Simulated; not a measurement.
**ZrB2: stress in a strained cell**

Aim: deform ZrB2 (zz strain of -2 %) and compute stress, forces and field gradients with LAPW, PAW and all-electron datasets made for the crystal.

Method: DFT PBE, scalar-relativistic.

## (1) The starting structure

Symmetry: P6/mmm, No. 191, hexagonal system. Conventional cell: a = 3.165 Å, b = 3.165 Å, c = 3.520 Å, α = 90.00°, β = 90.00°, γ = 120.00°. Zr (site symmetry 6/mmm) has 12 B at 2.54 Å as nearest neighbours. B (site symmetry -6m2) is surrounded by 3 B at 1.83 Å and 6 Zr at 2.54 Å.

Coordinates:

```cif
data_structure
_symmetry_space_group_name_H-M 'P 1'
_symmetry_Int_Tables_number 1
_cell_length_a 3.1650
_cell_length_b 3.1650
_cell_length_c 3.5200
_cell_angle_alpha 90.000
_cell_angle_beta 90.000
_cell_angle_gamma 120.000
_cell_volume 30.54
loop_
_atom_site_label
_atom_site_type_symbol
_atom_site_fract_x
_atom_site_fract_y
_atom_site_fract_z
_atom_site_occupancy
Zr1 Zr 0.00000 0.00000 0.00000 1
B1 B 0.33333 0.66667 0.50000 1
B2 B 0.66667 0.33333 0.50000 1
```

Atoms are numbered in the order of the input: Zr1, B2, B3.

## (2) After the deformation

Space group P6/mmm before, P6/mmm after.

## (3) All-electron LAPW

input.yaml reads:

```yaml
crystal:
  lattice:
    - [3.1649998255, 0.0, 0.0]
    - [-1.5824999128, 2.7409702519, 0.0]
    - [0.0, 0.0, 3.4496]
  atoms:
    - { symbol: Zr, position: [0.0, 0.0, 0.0] }
    - { symbol: B, position: [0.3333333333, 0.6666666667, 0.5] }
    - { symbol: B, position: [0.6666666667, 0.3333333333, 0.5] }
kpoints:
  mp_grid: { grid: [12, 12, 9] }
  band_path:
    path:
      - [0.0, 0.0, 0.0]
      - [0.5, 0.0, 0.0]
      - [0.3333333333, 0.3333333333, 0.0]
      - [0.0, 0.0, 0.0]
      - [0.0, 0.0, 0.5]
      - [0.5, 0.0, 0.5]
      - [0.3333333333, 0.3333333333, 0.5]
      - [0.0, 0.0, 0.5]
      - [0.5, 0.0, 0.5]
    npoints: 5
scf:
  occupations: { method: fermi_dirac, width: 0.05 }
hamiltonian:
  xc: pbe
  pseudopotentials: { kind: all_electron, lapw: { basis_error: 0.001 } }
output:
  forces: true
  stress: true
  eigenvalues: true
```

Launch:

```
$ dft run input.yaml --threads 1 --pin off --max-ram 6144MiB --backend cpu --events-out ev --progress --plain --runs-dir out
```

What it wrote, cut to the lines that bear on the results:

```text
LAPW: plane waves up to 8.616 Å⁻¹, error target 1.0e-3 eV per atom; small_component_spin mean_spin; B in spheres of 0.914 Å, 5 of its electrons in bands, Dirac shells []; Zr in spheres of 1.247 Å, 30 of its electrons in bands, Dirac shells []
[...]
Pseudopotentials: kind: all_electron
Pseudopotential: Zr, LAPW, valence charge 30, Koelling and Harmon's equation, gaussian nucleus
Pseudopotential: B, LAPW, valence charge 5, Koelling and Harmon's equation, gaussian nucleus
Functional definition: PBE
[...]
Crystal: 3 atoms, lattice volume = 29.926 Å³
Basis set: ecut = 282.81764148035927 eV, 339 PW (Γ), exchange–correlation at level 2
Bands: 24, of which v1, the nominal top of the filled ones, is band 20 counted from 1 (19 counted from 0)
Symmetry: 24 space group operations
Space group: P6/mmm (ITA 191), of the structure as read, at distance tolerance 3.1e-5 Å
k-points: 95 of 1296
[...]
SCF iter   1: F=—  HF=-99283.610276 eV  |F-HF|=—  |Δ(HF+E_count)|=         —  Δρ=7.19e-2  dr2=2.99e0  ethr=7.46e-3  ⟨swp⟩=2.0  Hψ=14937  notcnv=0
[...]
the basis was enlarged: its passes take 62.5 KiB over the memory plan, 1 of 1 planned eigensolver slots
[...]
SCF iter   7: F=-99282.518089 eV  HF=-99282.518089 eV  |F-HF|=2.03e-8  |Δ(HF+E_count)|=   3.59e-6  Δρ=8.53e-6  dr2=1.76e-8  ethr=7.82e-9  ⟨swp⟩=3.0  Hψ=6896  notcnv=0
[...]
NSCF: frozen V_eff on 41 k-points
SCF converged after 7 iterations
Free energy (F): -99282.518089 eV
[...]
E sigma→0 (E₀):  -99282.517035 eV
Entropy (-TS):   -0.002108 eV (-0.703 meV/atom)
Fermi energy:    17.851387 eV
[...]
--- Forces (eV/Å), atoms counted from 1 ---
  atom   1  Zr     0.00000000    -0.00000000     0.00000000
  atom   2  B     -0.00000000    -0.00000000     0.00000000
  atom   3  B      0.00000000     0.00000000    -0.00000000
[...]
--- Stress (GPa, compression-positive) ---
        4.630337       0.000000       0.000000
        0.000000       4.630337       0.000000
        0.000000      -0.000000      13.073266
  P = ⅓ Tr σ = 7.4446 GPa (74.446 kbar)
--- Band table (eV; the first three rows and the last of 95) ---
  k-point 0: bands = ["-380.4377", "-293.3294", "-293.3139", "-293.3139", "-155.5671", "-155.5575", "-150.4836", "-150.4806", "-150.4806", "-150.4684", "-150.4684", "-30.7343", "-8.9223", "-8.3818", "-8.3818", "4.9441", "14.9283", "14.9283", "15.1853", "15.6171", "21.2830", "21.2830", [...]
[...]
```

Wall time 16 s (1 thread of Intel Xeon Platinum 8488C (Sapphire Rapids), shared host); peak memory 0.39 GiB.

Result: pressure 7.44 GPa; no gap.

## (4) PAW with frozen cores

input.yaml reads:

```yaml
crystal:
  lattice:
    - [3.1649998255, 0.0, 0.0]
    - [-1.5824999128, 2.7409702519, 0.0]
    - [0.0, 0.0, 3.4496]
  atoms:
    - { symbol: Zr, position: [0.0, 0.0, 0.0] }
    - { symbol: B, position: [0.3333333333, 0.6666666667, 0.5] }
    - { symbol: B, position: [0.6666666667, 0.3333333333, 0.5] }
kpoints:
  mp_grid: { grid: [12, 12, 9] }
scf:
  occupations: { method: fermi_dirac, width: 0.05 }
hamiltonian:
  xc: pbe
  pseudopotentials: { kind: paw }
output:
  forces: true
  stress: true
  eigenvalues: true
  efg: { contact_densities: true }
```

Launch:

```
$ dft run input.yaml --threads 1 --pin off --max-ram 6144MiB --backend cpu --events-out ev --progress --plain --runs-dir out
```

What it wrote, cut to the lines that bear on the results:

```text
Zr: output.efg is read without spin–orbit coupling, which moves field gradients at and beside such atoms by some per cent and up to a factor of two; PAW files take it under magnetization.noncollinear and magnetization.spin_orbit
[...]
Pseudopotentials: kind: paw
Pseudopotential: Zr, paw, valence charge 12, recommended cutoff 420 eV (normal)
Pseudopotential: B, paw, valence charge 3, recommended cutoff 420 eV (normal)
[... 1 set-up line as earlier in the session ...]
[...]
Crystal: 3 atoms, lattice volume = 29.926 Å³
Basis set: ecut = 420 eV, 563 PW (Γ), exchange–correlation on 48×48×48 points (8 copies of the dense FFT grid, shifted against one another)
Bands: 13, of which v1, the nominal top of the filled ones, is band 9 counted from 1 (8 counted from 0)
[... 2 set-up lines as earlier in the session ...]
k-points: 95 of 1296
[...]
--- Stress (GPa, compression-positive) ---
        4.613892       0.000000       0.000000
        0.000000       4.613892       0.000000
        0.000000       0.000000      12.991265
  P = ⅓ Tr σ = 7.4063 GPa (74.063 kbar)
--- PAW observables at the nuclei: V_zz in 10²¹ V/m², potentials from the cell's mean, atoms counted from 1 ---
  atom   1  Zr V_zz =    +4.191594   η = 0.0000   by run symmetry: allowed
            electrostatic potential = -5930.902690 V   contact ρ = 490515.557027 e/Å³
  atom   2  B  V_zz =    -0.064280   η = 0.0000   by run symmetry: allowed
            electrostatic potential = -333.290009 V   contact ρ = 486.141729 e/Å³
  atom   3  B  V_zz =    -0.064280   η = 0.0000   by run symmetry: allowed
            electrostatic potential = -333.290009 V   contact ρ = 486.141729 e/Å³
--- Band table (eV; the first three rows and the last of 95) ---
  k-point 0: bands = ["-32.2577", "-10.4457", "-9.9042", "-9.9042", "3.4187", "13.4052", "13.4052", "13.6600", "14.0938", "19.7561", "19.7561", "20.7444", "20.7444"]
[...]
```

Run time: 3.7 s. Hardware: 1 thread of Intel Xeon Platinum 8488C (Sapphire Rapids), shared host; peak memory 0.42 GiB.

In short: pressure 7.41 GPa; no gap; Vzz Zr1 4.19 (η = 0.00), B2 -0.06 (η = 0.00) (10²¹ V/m²).

## (5) Datasets made for this crystal

input.yaml: that of step 4 with these lines changed.

```diff
@@ -15,3 +15,3 @@
   xc: pbe
-  pseudopotentials: { kind: paw }
+  pseudopotentials: { kind: all_electron, datasets: crystal }
 output:
```

Launch:

```
$ dft run input.yaml --threads 1 --pin off --max-ram 6144MiB --backend cpu --events-out ev --progress --plain --runs-dir out
```

What it wrote, cut to the lines that bear on the results:

```text
[...]
Zr: output.efg is read without spin–orbit coupling, which moves field gradients at and beside such atoms by some per cent and up to a factor of two; PAW files take it under magnetization.noncollinear and magnetization.spin_orbit
[...]
[... 1 set-up line as earlier in the session ...]
Pseudopotential: Zr, paw, valence charge 12, recommended cutoff 320 eV (normal), Koelling and Harmon's equation, gaussian nucleus
Pseudopotential: B, paw, valence charge 3, recommended cutoff 320 eV (normal), Koelling and Harmon's equation, gaussian nucleus
[... 1 set-up line as earlier in the session ...]
[...]
Crystal: 3 atoms, lattice volume = 29.926 Å³
Basis set: ecut = 320 eV, 389 PW (Γ), exchange–correlation on 40×40×48 points (8 copies of the dense FFT grid, shifted against one another)
Bands: 13, of which v1, the nominal top of the filled ones, is band 9 counted from 1 (8 counted from 0)
[... 1 set-up line as earlier in the session ...]
[...]
  atom   3  B      0.00000000     0.00000000    -0.00000000
[...]
--- Stress (GPa, compression-positive) ---
        4.628481       0.000000       0.000000
        0.000000       4.628481       0.000000
        0.000000       0.000000      13.077097
  P = ⅓ Tr σ = 7.4447 GPa (74.447 kbar)
--- PAW observables at the nuclei: V_zz in 10²¹ V/m², potentials from the cell's mean, atoms counted from 1 ---
  atom   1  Zr V_zz =    +4.176371   η = 0.0000   by run symmetry: allowed
            electrostatic potential = -5930.812783 V   contact ρ = 490582.362500 e/Å³
  atom   2  B  V_zz =    -0.038405   η = 0.0000   by run symmetry: allowed
            electrostatic potential = -333.337310 V   contact ρ = 486.164072 e/Å³
  atom   3  B  V_zz =    -0.038405   η = 0.0000   by run symmetry: allowed
            electrostatic potential = -333.337310 V   contact ρ = 486.164072 e/Å³
--- Band table (eV; the first three rows and the last of 95) ---
  k-point 0: bands = ["-30.7340", "-8.9218", "-8.3816", "-8.3816", "4.9441", "14.9281", "14.9281", "15.1854", "15.6171", "21.2831", "21.2831"]
[...]
```

Wall time 10 s (1 thread of Intel Xeon Platinum 8488C (Sapphire Rapids), shared host); peak memory 0.48 GiB.

In short: pressure 7.44 GPa; no gap; Vzz Zr1 4.18 (η = 0.00), B2 -0.04 (η = 0.00) (10²¹ V/m²).

## (6) Stress and forces compared

Stress (GPa, compression positive):

| method | xx | yy | zz | yz | xz | xy |
| --- | --- | --- | --- | --- | --- | --- |
| LAPW | 4.63 | 4.63 | 13.07 | 0.00 | 0.00 | 0.00 |
| PAW | 4.61 | 4.61 | 12.99 | 0.00 | 0.00 | 0.00 |
| crystal datasets | 4.63 | 4.63 | 13.08 | 0.00 | 0.00 | 0.00 |

| method | pressure (GPa) | Vzz Zr1 (10²¹ V/m²) | Vzz B2 (10²¹ V/m²) | SCF cycles, all passes |
| --- | --- | --- | --- | --- |
| LAPW | 7.44 | – | – | 7 |
| PAW | 7.41 | 4.19 | -0.06 | 6 |
| crystal datasets | 7.44 | 4.18 | -0.04 | 9 |

## (7) What came out

```
                                 quantity                                           value
                                 pressure  LAPW 7.44, PAW 7.41, crystal datasets 7.44 GPa
largest shear or deviatoric stress (LAPW)                                        5.63 GPa
```

The largest part of the stress beyond the pressure is 5.63 GPa in size, in the zz component; the atoms are carried along and not relaxed. No run of the undeformed cell stands beside it, so the pressure holds what the given cell had before the change. PAW: stress within 0.08 GPa of LAPW. Crystal datasets: stress within 0.01 GPa of LAPW.
